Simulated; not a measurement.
# F on a Mo(100) slab cut from the Im-3m phase: a line through an energy map, part 4 of 4

One line of a two-coordinate grid on F on a Mo(100) slab cut from the Im-3m phase (4 atoms of substrate and one adsorbate in a 1 × 1 cell): height of F5 above the plane of Mo4 is varied, at position of F5 along the first surface vector, from above Mo4 = 1.05 Å.

DFT PBE, scalar-relativistic, plane waves, PAW. Earlier steps stand in the parts before.

## Step 9: Grid point (1.05 Å, 3.87 Å)

The COD entry's cell or inner coordinates are ideal or old and differ from later refinements, so a difference from it is no clean test against experiment.

input.yaml

```yaml
crystal:
  lattice:
    - [3.1604678736, 0.0, 0.0]
    - [0.0, 3.1604678736, 0.0]
    - [0.0, 0.0, 21.5883895098]
  atoms:
    - { symbol: Mo, position: [0.5, 0.5, 0.18528478] }
    - { symbol: Mo, position: [0.0, 0.0, 0.2584831042] }
    - { symbol: Mo, position: [0.5, 0.5, 0.3340309611] }
    - { symbol: Mo, position: [0.0, 0.0, 0.3978244651] }
    - { symbol: F, position: [0.3333333333, 0.0, 0.5770874897], spin: 1.0 }
basis:
  ecutwfc: 420
kpoints:
  mp_grid: { grid: [8, 8, 1] }
hamiltonian:
  xc: pbe
  pseudopotentials: { kind: paw, paw: { folder: soft_1 } }
scf:
  occupations: { method: gaussian, width: 0.1 }
output:
  forces: true
  eigenvalues: true
  populations: true
  write_density: true
  write_potential: true
  elf: true
  volumetric_format: npy
magnetization:
  spin_polarized: true
efield:
  axis: 3
  dipole_correction: true
  ramp_width: 0.04
```

Launch:

```console
dft run input.yaml --threads 1 --pin off --max-ram 3072MiB --backend cpu --events-out ev --progress --plain --runs-dir out
```

The log of the run:

```text
Warning: RAYON_NUM_THREADS=1 ignored (pool sized by the plan → 1); use --threads N
Engine: dft, x86_64-unknown-linux-gnu
Pseudopotentials: kind: paw
Pseudopotential: Mo, paw, valence charge 14, recommended cutoff 420 eV (normal), <dir>
Pseudopotential: F, paw, valence charge 7, recommended cutoff 420 eV (normal), <dir>
Functional definition: PBE
  parameter kappa = 0.804
  parameter beta = 0.06672455060314922
  exchange = pbe_x(kappa = kappa, mu = beta*pi^2/3)
  correlation = pbe_c(beta = beta)
Crystal: 5 atoms, lattice volume = 215.637 Å³
Basis set: ecut = 420 eV, 4241 PW (Γ), exchange–correlation on 48×48×300 points (8 copies of the dense FFT grid, shifted against one another)
Bands: 39, of which v1, the nominal top of the filled ones, is band 32 counted from 1 (31 counted from 0)
Symmetry: 2 space group operations
k-points: 25 of 64 (time reversal used)
Non-local potential: Mo, projectors of the file, l = 0: 3, l = 1: 2, l = 2: 2, l = 3: 1
Non-local potential: F, projectors of the file, l = 0: 2, l = 1: 2, l = 2: 1
PAW form: soft (Blöchl's): semilocal exchange-correlation on the pseudo side does not see the compensation charge
PAW one-centre angular grid: Mo, 590 points (default); XC on 64 Gauss nodes
PAW one-centre angular grid: F, 110 points (default); XC on 64 Gauss nodes
Starting moments: Σ|m| = 1 μB on 1 of 5 sites
Initial wavefunctions: pseudopotential atomic-orbital guess
Functional: x = pbe(κ = 0.804, μ = 0.2195149727645171), c = pbe(β = 0.06672455060314922)
SCF iter   1: F=—  HF=-20629.165020 eV  |F-HF|=—  |Δ(HF+E_count)|=         —  Δρ=5.86e-2 (↑3.34e-2 ↓5.86e-2)  dr2=5.31e1  dr2_m=1.10e0  M=0.008 μB ∫|m|=0.123 μB  β_m=0.30  ethr=3.10e-3  p=-0.000 e·Å  D=-8.54e-8 V/Å  ΔV_dip=0.00 eV  dr2_dipole=2.61e1  V_vac-E_F(+/−)=6.24/6.24 eV  ⟨swp⟩=8.0  Hψ=8842  notcnv=0
Mixer restart at iter 1: flushing history
efield: sawtooth ramp at fractional position 0.8612 (placed from the atoms, in the widest stretch of the axis that holds none; the zero of the levels goes with the place), width 0.0400; the density the first Hamiltonian is built on has a dipole p = -0.000 e·Å; the dipole correction subtracts the counter field D = -8.54e-8 V/Å, which shifts the + side's vacuum level by +0.00 eV against the − side's; the planar-averaged density in the ramp window peaks in size at 4.0e-6 e/Å³
preconditioner: auto → LDOS  [metal: Δε(μ)=0.030 eV  Ē_g=3.958 eV  σ=0.100 eV  W_gap=0.16  n_scr=42 (ndim 8)  ℏωp=13.6 eV  f_vac=0.533  D(μ)=4.02/eV (n_scr^D=12)]
spin=Collinear: LDOS preconditioning applied to the charge; magnetization (m = ρ↑ − ρ↓) channel mixes plain (no charge-response kernel on spin).
SCF iter   2: F=—  HF=-20626.234888 eV  |F-HF|=—  |Δ(HF+E_count)|=    2.93e0  Δρ=2.40e-2 (↑1.92e-2 ↓2.40e-2)  dr2=1.22e1  dr2_m=9.50e-2  M=0.428 μB ∫|m|=0.470 μB  β_m=0.43  ethr=3.10e-3  p=-0.177 e·Å  D=-1.49e-1 V/Å  ΔV_dip=3.21 eV  dr2_dipole=6.06e0  V_vac-E_F(+/−)=8.45/5.24 eV  ⟨swp⟩=4.0  Hψ=4981  notcnv=0  defer=78
density mixer auto → msr1: a metal under ldos (density of states about μ 2.54 of a free-electron gas's, 42 screened modes)
SCF iter   3: F=—  HF=-20625.145364 eV  |F-HF|=—  |Δ(HF+E_count)|=    1.09e0  Δρ=1.45e-2 (↑7.15e-3 ↓1.45e-2)  dr2=7.62e-1  dr2_m=1.34e-1  M=0.841 μB ∫|m|=0.870 μB  β_m=0.66  ethr=3.10e-3  p=-0.366 e·Å  D=-3.07e-1 V/Å  ΔV_dip=6.63 eV  dr2_dipole=2.85e-1  V_vac-E_F(+/−)=10.66/4.02 eV  ⟨swp⟩=3.9  Hψ=4903  notcnv=0  defer=66
SCF iter   4: F=—  HF=-20625.199930 eV  |F-HF|=—  |Δ(HF+E_count)|=   5.46e-2  Δρ=4.29e-3 (↑2.96e-3 ↓4.29e-3)  dr2=2.16e-1  dr2_m=9.67e-3  M=0.776 μB ∫|m|=0.814 μB  β_m=0.71  ethr=1.21e-3  p=-0.347 e·Å  D=-2.91e-1 V/Å  ΔV_dip=6.28 eV  dr2_dipole=9.21e-2  V_vac-E_F(+/−)=10.40/4.12 eV  ⟨swp⟩=2.0  Hψ=2968  notcnv=0  defer=66
SCF iter   5: F=—  HF=-20625.200254 eV  |F-HF|=—  |Δ(HF+E_count)|=   3.23e-4  Δρ=1.30e-3 (↑9.07e-4 ↓1.30e-3)  dr2=3.33e-2  dr2_m=6.77e-4  M=0.783 μB ∫|m|=0.827 μB  β_m=0.71  ethr=3.43e-4  p=-0.357 e·Å  D=-2.99e-1 V/Å  ΔV_dip=6.46 eV  dr2_dipole=6.35e-3  V_vac-E_F(+/−)=10.40/3.94 eV  ⟨swp⟩=1.7  Hψ=2364  notcnv=0  defer=66
SCF iter   6: F=—  HF=-20625.200319 eV  |F-HF|=—  |Δ(HF+E_count)|=   6.56e-5  Δρ=7.90e-4 (↑6.87e-4 ↓7.90e-4)  dr2=1.44e-2  dr2_m=1.27e-4  M=0.784 μB ∫|m|=0.824 μB  β_m=0.62  ethr=5.29e-5  p=-0.363 e·Å  D=-3.04e-1 V/Å  ΔV_dip=6.57 eV  dr2_dipole=2.42e-3  V_vac-E_F(+/−)=10.44/3.86 eV  ⟨swp⟩=2.3  Hψ=2716  notcnv=0  defer=66
SCF iter   7: F=—  HF=-20625.199920 eV  |F-HF|=—  |Δ(HF+E_count)|=   3.99e-4  Δρ=2.59e-4 (↑2.27e-4 ↓2.59e-4)  dr2=6.01e-4  dr2_m=4.67e-5  M=0.783 μB ∫|m|=0.824 μB  β_m=0.64  ethr=2.29e-5  p=-0.364 e·Å  D=-3.05e-1 V/Å  ΔV_dip=6.59 eV  dr2_dipole=1.63e-5  V_vac-E_F(+/−)=10.44/3.85 eV  ⟨swp⟩=2.2  Hψ=2568  notcnv=0  defer=66
SCF iter   8: F=—  HF=-20625.200022 eV  |F-HF|=—  |Δ(HF+E_count)|=   1.02e-4  Δρ=8.01e-5 (↑8.01e-5 ↓7.75e-5)  dr2=8.52e-5  dr2_m=3.55e-6  M=0.783 μB ∫|m|=0.822 μB  β_m=0.68  ethr=9.54e-7  p=-0.364 e·Å  D=-3.06e-1 V/Å  ΔV_dip=6.60 eV  dr2_dipole=1.01e-5  V_vac-E_F(+/−)=10.44/3.84 eV  ⟨swp⟩=2.9  Hψ=3198  notcnv=0  defer=66
SCF iter   9: F=—  HF=-20625.200047 eV  |F-HF|=—  |Δ(HF+E_count)|=   2.47e-5  Δρ=6.20e-5 (↑3.79e-5 ↓6.20e-5)  dr2=4.87e-5  dr2_m=2.45e-6  M=0.782 μB ∫|m|=0.821 μB  β_m=0.68  ethr=1.35e-7  p=-0.365 e·Å  D=-3.06e-1 V/Å  ΔV_dip=6.61 eV  dr2_dipole=6.77e-6  V_vac-E_F(+/−)=10.44/3.83 eV  ⟨swp⟩=2.2  Hψ=2859  notcnv=0  defer=66
SCF iter  10: F=—  HF=-20625.200047 eV  |F-HF|=—  |Δ(HF+E_count)|=   3.75e-7  Δρ=2.52e-5 (↑9.39e-6 ↓2.52e-5)  dr2=2.24e-6  dr2_m=4.20e-7  M=0.781 μB ∫|m|=0.820 μB  β_m=0.75  ethr=7.72e-8  p=-0.365 e·Å  D=-3.06e-1 V/Å  ΔV_dip=6.61 eV  dr2_dipole=1.02e-6  V_vac-E_F(+/−)=10.44/3.84 eV  ⟨swp⟩=1.7  Hψ=2315  notcnv=0  defer=66
SCF iter  11: F=—  HF=-20625.200048 eV  |F-HF|=—  |Δ(HF+E_count)|=   4.93e-7  Δρ=1.19e-5 (↑5.67e-6 ↓1.19e-5)  dr2=3.26e-7  dr2_m=1.15e-7  M=0.781 μB ∫|m|=0.821 μB  β_m=0.74  ethr=3.55e-9  p=-0.365 e·Å  D=-3.06e-1 V/Å  ΔV_dip=6.61 eV  dr2_dipole=1.26e-8  V_vac-E_F(+/−)=10.44/3.83 eV  ⟨swp⟩=2.4  Hψ=2953  notcnv=0  defer=66
SCF iter  12: F=—  HF=-20625.200048 eV  |F-HF|=—  |Δ(HF+E_count)|=   1.95e-7  Δρ=5.71e-6 (↑2.71e-6 ↓5.71e-6)  dr2=8.50e-8  dr2_m=2.80e-8  M=0.781 μB ∫|m|=0.821 μB  β_m=0.87  ethr=5.18e-10  p=-0.365 e·Å  D=-3.06e-1 V/Å  ΔV_dip=6.61 eV  dr2_dipole=3.77e-8  V_vac-E_F(+/−)=10.44/3.83 eV  ⟨swp⟩=2.6  Hψ=3080  notcnv=0  defer=66
SCF iter  13: F=—  HF=-20625.200048 eV  |F-HF|=—  |Δ(HF+E_count)|=   3.79e-8  Δρ=6.16e-6 (↑1.60e-6 ↓6.16e-6)  dr2=3.11e-7  dr2_m=1.73e-8  M=0.781 μB ∫|m|=0.821 μB  β_m=0.84  ethr=1.35e-10  p=-0.365 e·Å  D=-3.06e-1 V/Å  ΔV_dip=6.61 eV  dr2_dipole=1.33e-7  V_vac-E_F(+/−)=10.44/3.83 eV  ⟨swp⟩=2.7  Hψ=3311  notcnv=0  defer=66
SCF iter  14: F=-20625.200048 eV  HF=-20625.200048 eV  |F-HF|=7.96e-9  |Δ(HF+E_count)|=   3.07e-9  Δρ=1.41e-6 (↑8.23e-7 ↓1.41e-6)  dr2=6.19e-9  dr2_m=1.92e-9  M=0.781 μB ∫|m|=0.820 μB  ethr=1.35e-10  p=-0.365 e·Å  D=-3.06e-1 V/Å  ΔV_dip=6.61 eV  dr2_dipole=1.50e-10  V_vac-E_F(+/−)=10.44/3.83 eV  ⟨swp⟩=17.2  Hψ=16838  notcnv=0
WARN: efield: at this solve's end the planar-averaged density reaches 1.40e-5 e/Å³ inside the ramp window [0.8149, 0.9475] (bound 1e-5 e/Å³); the window's nearer edge stands 5.13 Å from this solve's nearest atom along the axis. Its work functions, free energy, forces, stress, dipole, levels and responses can be off, and this figure does not tell by how much. A short vacuum, a low `basis.ecutwfc` or `basis.ecutrho_ratio` and negative occupations (`scf.occupations.method`) can put density there. See the manual's quickstart, § The vacuum guard
SCF 1 converged in 14 iterations: F = -20625.200048 eV  dr2 = 6.19e-9
WARN: The output density's exchange-correlation potential varies sharply where the density is thin. Do not read a vacuum level from v_tot or v_xc, or from such a field of the output density. On a cell that repeats whose density bears no net charge and no dipole along the vacuum's axis use v_es (v_loc + v_h of the components); under efield.dipole_correction with no amplitude use v_es + v_field, which holds any external_charges[].barrier, or the levels of the report's work_function block, which leave it out; under a non-zero efield.amplitude the vacuum is tilted and has no level; on a cell that repeats and bears such a dipole with no correction it is tilted too, and efield.dipole_correction with no amplitude gives each side of its ramp a level where efield: is served; in a cell that repeats whose density bears a net charge (total_charge, or a fill off its count) it is curved and has none; of a slab under crystal.periodic whose density bears no net charge use v_es, which has a level on each side, short of where the two are joined; of another it falls or rises all the way out and has none; of a slab beside external_charges read slab_vacuum_level instead, which it has where they leave it neutral. The grid or the basis barely resolves most such structure, and the values can differ between equally converged runs; as a rule a tighter scf.convergence.dr2_threshold does not remove it. Where the density itself ripples (under the LDA too) a higher basis.ecutwfc lessens it. The files hold the spikes' plane waves up to the density's cutoff. Files: v_tot_of_output_density and the like, and their columns of v_z.tsv (output.write_potential); v_xc_of_output_density and the like, and their columns of v_comp_z.tsv (output.write_potential_components). Measured: with its Gaussian average of σ = 0.25 Å subtracted twice, the exchange-correlation potential is over 0.1 eV at 82 of the grid points where the equally averaged density (valence and model cores) is under 1e-3 e/Å³, and 0.585 eV at the most among them, at an averaged density of 3.3e-7 e/Å³. The input density's (outcome.potential() and, of a run that writes arrays, v_tot and v_xc) is over 0.1 eV, so measured, at 30 points of its own thin density, 0.239 eV at the most. See output.write_potential in the manual, Limitations
SCF converged after 14 iterations
Magnetization: 0.7813 μB (31.8906 up, 31.1094 down)
Absolute magnetization: 0.8208 μB (∫|ρ↑−ρ↓|, with the PAW one-centre terms)
Spin contamination: 0.0822 ħ² per cell (⟨S²⟩ above its minimum at these occupations)
Per-site moments (μB) at R_I (Å): [(0.000259922423726699, 1.1290312542858825), (-0.00023848148433348938, 1.1290312542858825), (-0.0007381931920316126, 1.0828384840602445), (-0.0008097849389539642, 1.0828384840602445), (0.7941906732702689, 1.30369299786)]
Free energy (F): -20625.200048 eV
Harris-Foulkes:  -20625.200048 eV  (|F-HF|=7.96e-9)
Internal energy: -20625.171588 eV  (E = F + TS)
E sigma→0 (E₀):  -20625.185818 eV
Entropy (-TS):   -0.028460 eV (-5.692 meV/atom)
Fermi energy:    1.397219 eV
Dipole field:    D = -0.306103 V/Å  (p = -0.364779 e·Å, saw-weighted, corrected)
Work function:   Φ+ = 10.4416 eV   Φ− = 3.8332 eV
Levels:          The Fermi level and band energies are counted from a zero that moves with the ramp; work functions are not
Vacuum region:   at the solve's end the planar-averaged density reaches 1.40e-5 e/Å³ inside the ramp window [0.8149, 0.9475] (bound 1e-5 e/Å³)
--- Per-component energies (eV) ---
  E_band       = -1326.743655
  E_kinetic    = 1871.431356
  E_local      = -53280.407229  (includes V_loc(G=0)·N_el)
  E_nonlocal   = 686.217771
  E_hartree    = 25548.197135
  E_xc         = -773.214810
  E_vxc        = -965.674949  (∫ρ·V_xc dr)
  E_paw        = -13051.931550  (= ΣΔE_a)
  E_vpaw       = -711.596566  (= ΣTr[D̂ρ^β])
  E_aug_tail   = 0.000884  (compensation charges beyond the density's cutoff)
  E_efield     = 0.055830  (sawtooth field / dipole correction)
  E_vefield    = -23.125604  (∫n·V_field dr)
  E_ewald      = 18374.479025
  E_smearing   = -0.028460  (= −TS)
  E_closure    = -0.000000  (closes the sum)
  Σ components = -20625.200048   (vs F -20625.200048, Δ=0.00e0)
--- Forces (eV/Å), atoms counted from 1 ---
  atom   1  Mo     0.00040030     0.00000000     1.77083874
  atom   2  Mo    -0.00118352     0.00000000    -1.80261246
  atom   3  Mo    -0.00110130     0.00000000    -0.17445715
  atom   4  Mo     0.01997777     0.00000000     0.65012303
  atom   5  F     -0.01809402     0.00000000    -0.44386759
  max |Σ_I F_I| component: 2.46e-5 eV/Å
--- Band table (eV; the first three rows and the last of 50) ---
  k-point 0 ↑: bands = ["-59.5155", "-59.3515", "-59.1140", "-59.0413", "-33.7351", "-33.7096", "-33.7093", "-33.6083", "-33.3877", "-33.3876", "-33.2848", "-32.9566", "-32.9462", "-32.9458", "-32.7759", "-32.7756", "-18.9488", "-4.5747", "-3.2937", "-2.9097", "-2.5256", "-1.7404", "-1.6012", "-0.1274", "-0.1101", "0.1875", "0.5198", "0.5199", "0.5779", "0.7604", "1.1246", "1.1253", "1.3888", "1.9217", "2.3896", "2.3903", "2.4679", "2.7441", "3.8972"]
  k-point 1 ↑: bands = ["-59.4990", "-59.3445", "-59.1165", "-59.0515", "-33.8243", "-33.7566", "-33.6756", "-33.5506", "-33.4902", "-33.3723", "-33.1645", "-33.0597", "-32.9556", "-32.8867", "-32.8060", "-32.7979", "-18.9393", "-4.2756", "-3.0849", "-2.7004", "-2.3724", "-1.8373", "-1.2945", "-0.2272", "-0.1017", "0.0077", "0.1724", "0.2536", "0.3369", "0.9119", "1.1692", "1.2408", "1.5505", "1.5550", "2.2923", "2.8083", "2.9636", "3.0220", "3.5914"]
  k-point 2 ↑: bands = ["-59.4544", "-59.3278", "-59.1237", "-59.0795", "-33.9617", "-33.8741", "-33.5805", "-33.5559", "-33.5369", "-33.3324", "-33.1212", "-33.0563", "-32.9833", "-32.9290", "-32.8901", "-32.7985", "-18.9163", "-3.5634", "-2.7855", "-2.2835", "-2.0117", "-1.9247", "-0.6132", "-0.4598", "-0.3155", "-0.2759", "-0.0816", "0.2354", "0.5212", "0.6994", "1.0169", "1.0734", "1.2519", "2.1721", "2.4578", "2.9209", "3.1931", "3.3265", "3.4829"]
  k-point 24 ↓: bands = ["-59.3384", "-59.2996", "-59.1189", "-59.1123", "-34.1126", "-34.1126", "-33.6800", "-33.6798", "-33.4790", "-33.4226", "-33.2766", "-33.2583", "-33.0877", "-33.0874", "-32.8141", "-32.8139", "-17.4125", "-2.6607", "-2.6465", "-1.4639", "-1.4639", "-0.8781", "-0.8750", "-0.6985", "-0.6984", "0.4636", "0.4657", "1.0086", "1.0258", "1.1068", "3.0406", "3.1029", "3.1287", "3.1340", "3.6230", "3.9222", "3.9876", "4.0387", "4.2684"]
--- Löwdin populations: 5 sites ---
  site symbol       q [e]    m [muB]
     0     Mo     14.0148    -0.0002
     1     Mo     13.8353    -0.0006
     2     Mo     13.8653    -0.0015
     3     Mo     13.8218    -0.0059
     4      F      7.1773     0.7928
  spilling = 0.004533 (of n_electrons = 63.000000)
```

Run time: 20 s. Hardware: 1 thread of AMD EPYC 9R45 (Zen 5), shared host; peak memory 0.63 GiB.

From the log: work function 10.44 eV (top face), 3.83 eV (bottom face); dipole along +c -0.365 e·Å per cell.

Per atom:

| atom | moment in the atom's sphere (μB) | Löwdin electrons |
| --- | --- | --- |
| Mo1 | 0.00 | 14.01 |
| Mo2 | 0.00 | 13.84 |
| Mo3 | 0.00 | 13.87 |
| Mo4 | 0.00 | 13.82 |
| F5 | 0.79 | 7.18 |

The Löwdin counts miss 0.29 of the 63 electrons, which the atomic orbitals do not span, so they are no charges.

Density in a lattice plane of the grid's cell (edges 3.16 and 21.59 Å, at 0.000 of the third edge), which holds Mo and F.

Values in e/Å³, 12 rows by 6 columns:
```
 0.00  0.00  0.00  0.00  0.00  0.00
 0.00  0.00  0.00  0.00  0.00  0.00
 0.00  0.00  0.00  0.00  0.00  0.00
 0.00  0.00  0.01  0.00  0.00  0.00
 0.13  2.87 12.88  2.59  0.15  0.02
 0.01  0.01  0.01  0.01  0.01  0.01
 5.98  3.06  0.37  0.17  0.36  3.06
 0.31  0.30  0.27  0.25  0.27  0.30
 7.06  4.16  0.48  0.24  0.48  4.16
 0.10  0.11  0.15  0.17  0.15  0.11
 0.01  0.01  0.01  0.01  0.01  0.01
 0.00  0.00  0.00  0.00  0.00  0.00
```
Columns run along the first of these edges and rows up along the second, over one cell in 6 and 12 even steps from the bottom left corner. Atoms in the plane (fractional): Mo at (0.00, 0.26), Mo at (0.00, 0.40), F at (0.33, 0.58).

ELF in the same plane.

Ten even steps from '0' (0.00) to '9' (0.85):
```
000000
000000
000000
000000
000000
000000
011100
399930
389830
000000
111111
472427
234443
333533
582428
134443
443334
222122
000000
000000
```
Columns run along the first of these edges and rows up along the second, over one cell in 6 and 20 even steps from the bottom left corner. Atoms in the plane (fractional): Mo at (0.00, 0.26), Mo at (0.00, 0.40), F at (0.33, 0.58).

Both are smooth fields of the valence electrons: close to the nuclei they are not physical.

Spin density (up less down) in a lattice plane of the grid's cell (edges 3.16 and 21.59 Å, at 0.000 of the third edge), which holds Mo and F.

Values in e/Å³, 12 rows by 6 columns:
```
 0.00  0.00  0.00  0.00  0.00  0.00
 0.00  0.00  0.00  0.00  0.00  0.00
 0.00  0.00  0.00  0.00  0.00  0.00
 0.00  0.00 -0.01  0.00  0.00  0.00
 0.02  0.49  1.28  0.41  0.02  0.00
 0.00  0.00  0.01  0.00  0.00  0.00
 0.00  0.00  0.00  0.00  0.00  0.00
 0.00  0.00  0.00  0.00  0.00  0.00
 0.00  0.00  0.00  0.00  0.00  0.00
 0.00  0.00  0.00  0.00  0.00  0.00
 0.00  0.00  0.00  0.00  0.00  0.00
 0.00  0.00  0.00  0.00  0.00  0.00
```
Columns run along the first of these edges and rows up along the second, over one cell in 6 and 12 even steps from the bottom left corner. Atoms in the plane (fractional): Mo at (0.00, 0.26), Mo at (0.00, 0.40), F at (0.33, 0.58).

Maxima of ELF outside the ion cores: 0.86 beside F, off the lines to its neighbours, 0.5 Å from F; 0.48 between the atoms, 1.6 Å from Mo.

## Step 10: A run with other settings

Edit input.yaml of step 9 so:

```diff
@@ -12,3 +12,3 @@
 basis:
-  ecutwfc: 420
+  ecutwfc: "400 K"
 kpoints:
@@ -20,2 +20,3 @@
   occupations: { method: gaussian, width: 0.1 }
+  max_iter: 60
 output:
@@ -23,7 +24,2 @@
   eigenvalues: true
-  populations: true
-  write_density: true
-  write_potential: true
-  elf: true
-  volumetric_format: npy
 magnetization:
```

Launch:

```console
dft run input.yaml --threads 1 --pin off --max-ram 3072MiB --backend cpu --events-out ev --progress --plain --runs-dir out
```

The log of the run:

```text
Error: inconsistent input (basis.ecutwfc, kpoints): the smallest per-k basis holds n_pw = 0 plane waves (k-point 1, counted from 0 among those solved) but the deck needs at least 33 band(s) per channel, and no run solves more bands than the smallest per-k basis has plane waves; raise basis.ecutwfc until the smallest per-k basis, which caps the automatic band count, holds at least 33 plane waves
```

It took 0.04 s on 1 thread of AMD EPYC 9R45 (Zen 5), shared host; peak memory 0.072 GiB.

## Step 11: Diagnosis

Nothing was computed: the input was turned down at the start. The line that matters: «inconsistent input (basis.ecutwfc, kpoints): the smallest per-k basis holds n_pw = 0 plane waves (k-point 1, counted from 0 among those solved) but the deck needs at least 33 band(s) per channel ...»

The suspect setting: basis.ecutwfc is 400 K. The unit is at fault. At this value the smallest basis holds 0 plane waves, fewer than the 33 bands to be solved.

What to do: set basis.ecutwfc to 420.

## Step 12: The line in numbers

What follows sums up all 4 parts.

```
height of F5 above the plane of Mo4 (Å)  step  energy (eV)  slope (eV per Å)  magnetic moment (μB per cell)  work function of the top face (eV)  dipole moment (e·Å)
                                   1.28     3         1.48             −10.2                           0.00                                 3.8                 0.00
                                   1.61     4         0.00              −0.2                           0.00                                 6.5                −0.15
                                   1.94     5         0.61               3.2                           0.00                                 8.7                −0.27
                                   2.27     6         1.79               3.6                           0.00                                10.1                −0.34
                                   2.67     7         3.00               2.3                           0.55                                10.4                −0.36
                                   3.17     8         3.81               1.1                           0.69                                10.4                −0.36
                                   3.87     9         4.31               0.4                           0.78                                10.4                −0.36
```

Energies count from the lowest point of the line. Slopes come from the forces (and the stress, where the cell changes), not from differences of energies.

| run | outcome |
| --- | --- |
| step 10, run with ecutwfc 400 K (against step 9) | refused |

What this shows: Along the line the energy is lowest at 1.61 Å. The highest point computed, at 3.87 Å, lies 4.31 eV above the lowest. This is one cut through a surface in two coordinates; the map's lowest point lies off it. The host is rigid and the atom is kept to this plane, so wells and barriers of the map are not those of diffusion.
